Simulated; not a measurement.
# Rb3Sb5: what a guessed cell relaxes into, part 2 of 2

Where does this trial cell of Rb3Sb5 go when cell and atoms are let free?

DFT PBE, scalar-relativistic, plane waves, PAW. Earlier steps stand in the parts before.

## (4) Variant: ecutwfc 700 eV, mixing.algorithm broyden, mixing.beta 0.05, mixing.ndim 16

Input file input.yaml:

```yaml
crystal:
  lattice:
    - [-4.1121132171, 4.1121132171, 4.1121132171]
    - [4.1121132171, -4.1121132171, 4.1121132171]
    - [4.1121132171, 4.1121132171, -4.1121132171]
  atoms:
    - { symbol: Rb, position: [0.0, 0.5, 0.5] }
    - { symbol: Rb, position: [0.5, 0.5, 0.0] }
    - { symbol: Rb, position: [0.5, 0.0, 0.5] }
    - { symbol: Sb, position: [0.0, 0.0, 0.0] }
    - { symbol: Sb, position: [0.0, 0.0, 0.5] }
    - { symbol: Sb, position: [0.0, 0.5, 0.0] }
    - { symbol: Sb, position: [0.5, 0.0, 0.0] }
    - { symbol: Sb, position: [0.5, 0.5, 0.5] }
basis:
  ecutwfc: "700 eV"
kpoints:
  mp_grid: { grid: [8, 8, 8] }
hamiltonian:
  xc: pbe
scf:
  occupations: { method: gaussian, width: 0.1 }
  mixing: { algorithm: broyden, beta: 0.05, ndim: 16 }
output:
  forces: true
  eigenvalues: true
  stress: true
```

Launch:

```sh
$ dft run input.yaml --threads 1 --pin off --max-ram 2048MiB --backend cpu --events-out ev --progress --plain --runs-dir out
```

The program printed, shortened:

```text
Warning: RAYON_NUM_THREADS=1 ignored (pool sized by the plan → 1); use --threads N
[...]
Pseudopotentials: kind: paw
Pseudopotential: Rb, paw, valence charge 9, recommended cutoff 420 eV (normal), Rb.paw
Pseudopotential: Sb, paw, valence charge 15, recommended cutoff 420 eV (normal), Sb.paw
Functional definition: PBE
[...]
Crystal: 8 atoms, lattice volume = 278.135 Å³
Basis set: ecut = 700 eV, 11849 PW (Γ), exchange–correlation on 128×128×128 points (8 copies of the dense FFT grid, shifted against one another)
Bands: 62, of which v1, the nominal top of the filled ones, is band 51 counted from 1 (50 counted from 0)
Symmetry: 48 space group operations
Space group: Im-3m (ITA 229), of the structure as read, at distance tolerance 6.5e-5 Å
k-points: 29 of 512
[...]
Free energy (F): -42223.381883 eV
[...]
E sigma→0 (E₀):  -42223.367531 eV
Entropy (-TS):   -0.028704 eV (-3.588 meV/atom)
Fermi energy:    7.148959 eV
[...]
--- Forces (eV/Å), atoms counted from 1 ---
  atom   1  Rb    -0.00000000    -0.00000000    -0.00000000
  atom   2  Rb    -0.00000000     0.00000000     0.00000000
  atom   3  Rb    -0.00000000     0.00000000    -0.00000000
  atom   4  Sb    -0.00000000     0.00000000     0.00000000
  atom   5  Sb     0.00000000     0.00000000    -0.00000000
  atom   6  Sb     0.00000000    -0.00000000     0.00000000
  atom   7  Sb     0.00000000    -0.00000000    -0.00000000
  atom   8  Sb     0.00000000     0.00000000     0.00000000
[...]
--- Stress (GPa, compression-positive) ---
        0.007791      -0.000000       0.000000
       -0.000000       0.007791      -0.000000
        0.000000       0.000000       0.007791
  P = ⅓ Tr σ = 0.0078 GPa (0.078 kbar)
--- Band table (eV; the first three rows and the last of 29) ---
[...]
```

Wall time 98 s (1 thread of Arm Neoverse V1, shared host); peak memory 1.1 GiB.

```csv
run,ending,energy change,pressure (GPa),gap (eV),force (eV/Å),cycles,time
step 3,converged,0,0.0,0.00,0.00,-,2.2 min
variant,converged,-0.9 meV/atom,0.0,0.00,0.00,12,98 s
```

Changing the cutoff and mixing moves the energy by -0.9 meV/atom. More plane waves (700 against 420 eV) lower the energy, so the reference carries about that much basis error.

## (5) What came out

What follows sums up all 2 parts. Changes of volume or cell count from the first structure of part 1.

| quantity | value |
| --- | --- |
| symmetry at the end (tolerance 0.05 Å) | space group Im-3m (No. 229) |
| conventional cell | a = 8.224 Å, b = 8.224 Å, c = 8.224 Å, α = 90.00°, β = 90.00°, γ = 90.00° |
| volume | 34.77 Å³/atom |
| energy over the elements | +0.14 eV/atom |
| gap on the mesh | none (metal) |

What this shows: The space group Im-3m (No. 229) is kept, and the volume per atom grows by 3.2 % from the first guess. With a positive formation energy it can't be a ground state. No finished test with a distortion of lower symmetry is shown, so the end may be a saddle point. The runs treat Sb without spin-orbit coupling.
